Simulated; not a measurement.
**SiC: properties at the relaxed cell**

The task, for SiC: compare with the cell as listed and compute the optical spectrum.

Method: DFT PBE, scalar-relativistic, plane waves, PAW.

## Step 1: The system as given

Symmetry: P6_3mc, No. 186, hexagonal system. Conventional cell: a = 3.095 Å, b = 3.095 Å, c = 20.242 Å, α = 90.00°, β = 90.00°, γ = 120.00°. Si (site symmetry 3m) is surrounded by 4 C at 1.90 Å. Si (site symmetry 3m) has 4 C at 1.89 to 1.90 Å in its first shell of neighbours. C (site symmetry 3m) has 4 Si at 1.90 Å in its first shell of neighbours. Around C (site symmetry 3m) lie 4 Si at 1.89 to 1.90 Å.

Coordinates:

```
CELL_PARAMETERS angstrom
3.09525 0.00000 0.00000
-1.54763 2.68057 0.00000
0.00000 0.00000 20.24237
ATOMIC_POSITIONS crystal
Si 0.33333 0.66667 0.25010
Si 0.66667 0.33333 0.75010
Si 0.33333 0.66667 0.62499
Si 0.66667 0.33333 0.12499
Si 0.00000 0.00000 0.00009
Si 0.00000 0.00000 0.50009
Si 0.33333 0.66667 0.87518
Si 0.66667 0.33333 0.37518
C 0.33333 0.66667 0.96892
C 0.66667 0.33333 0.46892
C 0.00000 0.00000 0.09386
C 0.00000 0.00000 0.59386
C 0.33333 0.66667 0.34412
C 0.66667 0.33333 0.84412
C 0.33333 0.66667 0.71873
C 0.66667 0.33333 0.21873
```

It is the result of an earlier relaxation at this level (volume 10.50 Å³/atom; gap on the mesh: 1.78 eV).

## Step 2: Back to the database's cell

Contents of input.yaml:

```yaml
crystal:
  lattice:
    - [3.079, 0.0, 0.0]
    - [-1.5395, 2.6664922183, 0.0]
    - [0.0, 0.0, 20.146]
  atoms:
    - { symbol: Si, position: [0.3333333333, 0.6666666667, 0.25] }
    - { symbol: Si, position: [0.6666666667, 0.3333333333, 0.75] }
    - { symbol: Si, position: [0.3333333333, 0.6666666667, 0.625] }
    - { symbol: Si, position: [0.6666666667, 0.3333333333, 0.125] }
    - { symbol: Si, position: [0.0, 0.0, 0.0] }
    - { symbol: Si, position: [0.0, 0.0, 0.5] }
    - { symbol: Si, position: [0.3333333333, 0.6666666667, 0.875] }
    - { symbol: Si, position: [0.6666666667, 0.3333333333, 0.375] }
    - { symbol: C, position: [0.3333333333, 0.6666666667, 0.969] }
    - { symbol: C, position: [0.6666666667, 0.3333333333, 0.469] }
    - { symbol: C, position: [0.0, 0.0, 0.094] }
    - { symbol: C, position: [0.0, 0.0, 0.594] }
    - { symbol: C, position: [0.3333333333, 0.6666666667, 0.344] }
    - { symbol: C, position: [0.6666666667, 0.3333333333, 0.844] }
    - { symbol: C, position: [0.3333333333, 0.6666666667, 0.719] }
    - { symbol: C, position: [0.6666666667, 0.3333333333, 0.219] }
basis:
  ecutwfc: 420
kpoints:
  mp_grid: { grid: [12, 12, 2] }
hamiltonian:
  xc: pbe
scf:
  occupations: { method: gaussian, width: 0.02 }
output:
  forces: true
  stress: true
  eigenvalues: true
  populations: true
```

On the command line:

```bash
$ dft run input.yaml --threads 4 --pin off --max-ram 10240MiB --backend cpu --events-out ev --progress --plain --runs-dir out
```

The log of the run, shortened:

```text
Warning: RAYON_NUM_THREADS=4 ignored (pool sized by the plan → 4); use --threads N
[...]
Pseudopotentials: kind: paw
Pseudopotential: Si, paw, valence charge 4, recommended cutoff 420 eV (normal), Si.paw
Pseudopotential: C, paw, valence charge 4, recommended cutoff 420 eV (normal), C.paw
Functional definition: PBE
[...]
Crystal: 16 atoms, lattice volume = 165.401 Å³
Basis set: ecut = 420 eV, 3211 PW (Γ), exchange–correlation on 48×48×270 points (8 copies of the dense FFT grid, shifted against one another)
Bands: 48, of which v1, the nominal top of the filled ones, is band 32 counted from 1 (31 counted from 0)
Symmetry: 12 space group operations
Space group: P63mc (ITA 186), of the structure as read, at distance tolerance 5.5e-5 Å
k-points: 38 of 288
[...]
SCF iter   1: F=—  HF=-7097.261803 eV  |F-HF|=—  |Δ(HF+E_count)|=         —  Δρ=2.56e-3  dr2=1.18e-2  ethr=1.77e-3  ⟨swp⟩=6.9  Hψ=8906  notcnv=0  defer=99
[...]
SCF iter   6: F=-7097.261474 eV  HF=-7097.261474 eV  |F-HF|=1.61e-8  |Δ(HF+E_count)|=   2.75e-7  Δρ=3.65e-6  dr2=2.01e-8  ethr=1.56e-10  ⟨swp⟩=12.6  Hψ=9464  notcnv=0
[...]
SCF converged after 6 iterations
Free energy (F): -7097.261474 eV
[...]
E sigma→0 (E₀):  -7097.261474 eV
Fermi energy:    10.406134 eV
[...]
--- Forces (eV/Å), atoms counted from 1 ---
  atom   1  Si     0.00000000    -0.00000000     0.08336091
  atom   2  Si    -0.00000000     0.00000000     0.08336091
  atom   3  Si    -0.00000000     0.00000000     0.06838240
  atom   4  Si     0.00000000    -0.00000000     0.06838240
  atom   5  Si     0.00000000    -0.00000000     0.08199259
  atom   6  Si    -0.00000000     0.00000000     0.08199259
  atom   7  Si     0.00000000    -0.00000000     0.07053035
  atom   8  Si    -0.00000000     0.00000000     0.07053035
[...]
--- Stress (GPa, compression-positive) ---
        3.646921       0.000000       0.000000
        0.000000       3.646921       0.000000
        0.000000       0.000000       2.941236
  P = ⅓ Tr σ = 3.4117 GPa (34.117 kbar)
--- Band table (eV; the first three rows and the last of 38) ---
[...]
--- Löwdin populations: 16 sites ---
  site symbol       q [e]
     0     Si      2.9410
     1     Si      2.9410
     2     Si      2.9449
     3     Si      2.9449
     4     Si      2.9450
     5     Si      2.9450
     6     Si      2.9313
     7     Si      2.9313
     8      C      4.9774
     9      C      4.9774
    10      C      4.9778
    11      C      4.9778
    12      C      4.9915
    13      C      4.9915
    14      C      4.9814
    15      C      4.9814
  spilling = 0.009679 (of n_electrons = 64.000000)
```

Wall time 20 s (4 threads of AMD EPYC (Zen 3), shared host); peak memory 0.66 GiB.

By site:

| atom | Löwdin electrons |
| --- | --- |
| Si1 | 2.94 |
| Si2 | 2.94 |
| Si3 | 2.94 |
| Si4 | 2.94 |
| Si5 | 2.94 |
| Si6 | 2.94 |
| Si7 | 2.93 |
| Si8 | 2.93 |
| C9 | 4.98 |
| C10 | 4.98 |
| C11 | 4.98 |
| C12 | 4.98 |
| C13 | 4.99 |
| C14 | 4.99 |
| C15 | 4.98 |
| C16 | 4.98 |

The Löwdin counts miss 0.62 of the 64 electrons, which the atomic orbitals do not span, so they are no charges.

## Step 3: Atoms relaxed in the listed cell

input.yaml: that of step 2 with these lines changed.

```diff
@@ -34,2 +34,5 @@
   eigenvalues: true
-  populations: true
+relax:
+  adjacent_minimum: "off"
+  f_tol: 0.01
+  max_steps: 40
```

On the command line:

```bash
$ dft run input.yaml --threads 4 --pin off --max-ram 10240MiB --backend cpu --events-out ev --progress --plain --runs-dir out
```

The log of the run, shortened:

```text
[...]
relax step   4: F+E_penalty+E_count = -7097.26338905 eV  Δ(F+E_penalty+E_count) = -1.060e-5 eV  max|allowed force component| = 1.493e-4 eV/Å  Δτ_max = 0.0003 Å  (6 SCF iters, accepted)
SCF converged after 6 iterations
Free energy (F): -7097.263389 eV
[...]
E sigma→0 (E₀):  -7097.263389 eV
Fermi energy:    10.411261 eV
[...]
--- Forces (eV/Å), atoms counted from 1 ---
  atom   1  Si     0.00000000    -0.00000000    -0.00014942
  atom   2  Si    -0.00000000     0.00000000    -0.00014942
  atom   3  Si    -0.00000000     0.00000000     0.00003780
  atom   4  Si     0.00000000    -0.00000000     0.00003780
  atom   5  Si     0.00000000    -0.00000000     0.00004896
  atom   6  Si    -0.00000000     0.00000000     0.00004896
  atom   7  Si     0.00000000    -0.00000000    -0.00002642
  atom   8  Si    -0.00000000     0.00000000    -0.00002642
[...]
    - { symbol: Si, position: [7.002658640446352e-33, 1.662201326463673e-32, 0.5000983851491339] }
    - { symbol: Si, position: [0.33333333333333337, 0.6666666666666667, 0.8751841242817621] }
    - { symbol: Si, position: [0.6666666666666667, 0.33333333333333337, 0.3751841242817622] }
    - { symbol: C, position: [0.33333333333333337, 0.6666666666666667, 0.9689078496363177] }
    - { symbol: C, position: [0.6666666666666667, 0.33333333333333337, 0.4689078496363175] }
    - { symbol: C, position: [-4.015492953151551e-33, -8.416713999524332e-33, 0.09385271157871512] }
    - { symbol: C, position: [3.599342253018846e-33, 8.147367113689907e-33, 0.593852711578715] }
    - { symbol: C, position: [0.33333333333333337, 0.6666666666666667, 0.3441053479960018] }
    - { symbol: C, position: [0.6666666666666667, 0.33333333333333337, 0.8441053479960018] }
    - { symbol: C, position: [0.33333333333333337, 0.6666666666666667, 0.7187305250871848] }
    - { symbol: C, position: [0.6666666666666667, 0.33333333333333337, 0.21873052508718493] }
```

Run time: 69 s. Hardware: 4 threads of AMD EPYC (Zen 3), shared host; peak memory 0.68 GiB.

## Step 4: Changed: dispersion d3bj

Contents of input.yaml:

```yaml
crystal:
  lattice:
    - [3.079, 0.0, 0.0]
    - [-1.5395, 2.6664922183, 0.0]
    - [0.0, 0.0, 20.146]
  atoms:
    - { symbol: Si, position: [0.3333333333, 0.6666666667, 0.2501182022] }
    - { symbol: Si, position: [0.6666666667, 0.3333333333, 0.7501182022] }
    - { symbol: Si, position: [0.3333333333, 0.6666666667, 0.625002854] }
    - { symbol: Si, position: [0.6666666667, 0.3333333333, 0.125002854] }
    - { symbol: Si, position: [0.0, 0.0, 9.83851e-05] }
    - { symbol: Si, position: [0.0, 0.0, 0.5000983851] }
    - { symbol: Si, position: [0.3333333333, 0.6666666667, 0.8751841243] }
    - { symbol: Si, position: [0.6666666667, 0.3333333333, 0.3751841243] }
    - { symbol: C, position: [0.3333333333, 0.6666666667, 0.9689078496] }
    - { symbol: C, position: [0.6666666667, 0.3333333333, 0.4689078496] }
    - { symbol: C, position: [0.0, 0.0, 0.0938527116] }
    - { symbol: C, position: [0.0, 0.0, 0.5938527116] }
    - { symbol: C, position: [0.3333333333, 0.6666666667, 0.344105348] }
    - { symbol: C, position: [0.6666666667, 0.3333333333, 0.844105348] }
    - { symbol: C, position: [0.3333333333, 0.6666666667, 0.7187305251] }
    - { symbol: C, position: [0.6666666667, 0.3333333333, 0.2187305251] }
basis:
  ecutwfc: 420
kpoints:
  mp_grid: { grid: [12, 12, 2] }
hamiltonian:
  xc: pbe
  dispersion: d3bj
scf:
  occupations: { method: gaussian, width: 0.02 }
output:
  forces: true
  eigenvalues: true
  stress: true
```

On the command line:

```bash
$ dft run input.yaml --threads 4 --pin off --max-ram 10240MiB --backend cpu --events-out ev --progress --plain --runs-dir out
```

The log of the run, shortened:

```text
Warning: RAYON_NUM_THREADS=4 ignored (pool sized by the plan → 4); use --threads N
[...]
[... 4 set-up lines as earlier in the session ...]
[...]
Crystal: 16 atoms, lattice volume = 165.401 Å³
Basis set: ecut = 420 eV, 3211 PW (Γ), exchange–correlation on 48×48×270 points (8 copies of the dense FFT grid, shifted against one another)
Bands: 48, of which v1, the nominal top of the filled ones, is band 32 counted from 1 (31 counted from 0)
[... 2 set-up lines as earlier in the session ...]
k-points: 38 of 288
[...]
SCF iter   1: F=—  HF=-7102.084447 eV  |F-HF|=—  |Δ(HF+E_count)|=         —  Δρ=2.57e-3  dr2=1.17e-2  ethr=1.77e-3  ⟨swp⟩=6.9  Hψ=8900  notcnv=0  defer=97
[...]
SCF iter   6: F=-7102.084128 eV  HF=-7102.084128 eV  |F-HF|=1.55e-8  |Δ(HF+E_count)|=   2.31e-7  Δρ=3.58e-6  dr2=1.92e-8  ethr=1.56e-10  ⟨swp⟩=10.0  Hψ=7116  notcnv=0
[...]
SCF converged after 6 iterations
Free energy (F): -7102.084128 eV
[...]
E sigma→0 (E₀):  -7102.084128 eV
Fermi energy:    10.411261 eV
[...]
--- Forces (eV/Å), atoms counted from 1 ---
  atom   1  Si     0.00000000    -0.00000000    -0.00031235
  atom   2  Si     0.00000000     0.00000000    -0.00031235
  atom   3  Si    -0.00000000     0.00000000    -0.00022809
  atom   4  Si     0.00000000    -0.00000000    -0.00022809
  atom   5  Si     0.00000000    -0.00000000     0.00002838
  atom   6  Si    -0.00000000     0.00000000     0.00002838
  atom   7  Si     0.00000000    -0.00000000     0.00095542
  atom   8  Si    -0.00000000     0.00000000     0.00095542
[...]
--- Stress (GPa, compression-positive) ---
       -1.187598       0.000000      -0.000000
        0.000000      -1.187598       0.000000
       -0.000000       0.000000      -1.435748
  P = ⅓ Tr σ = -1.2703 GPa (-12.703 kbar)
--- Band table (eV; the first three rows and the last of 38) ---
[...]
```

Run time: 15 s. Hardware: 4 threads of AMD EPYC (Zen 3), shared host; peak memory 0.64 GiB.

| run | ending | energy change | pressure (GPa) | gap (eV) | force (eV/Å) | cycles | time |
| --- | --- | --- | --- | --- | --- | --- | --- |
| step 3 | converged | 0 | 3.4 | 1.77 | 0.00 | - | 69 s |
| variant | converged | -301.3 meV/atom (offset of the dispersion model) | -1.3 | 1.77 | 0.00 | 6 | 15 s |

Changing the dispersion term moves the energy by -301.3 meV/atom, and the pressure goes from 3.4 to -1.3 GPa. The dispersion term adds attraction between atoms and pulls the pressure down.

[end of part 1 of 2]
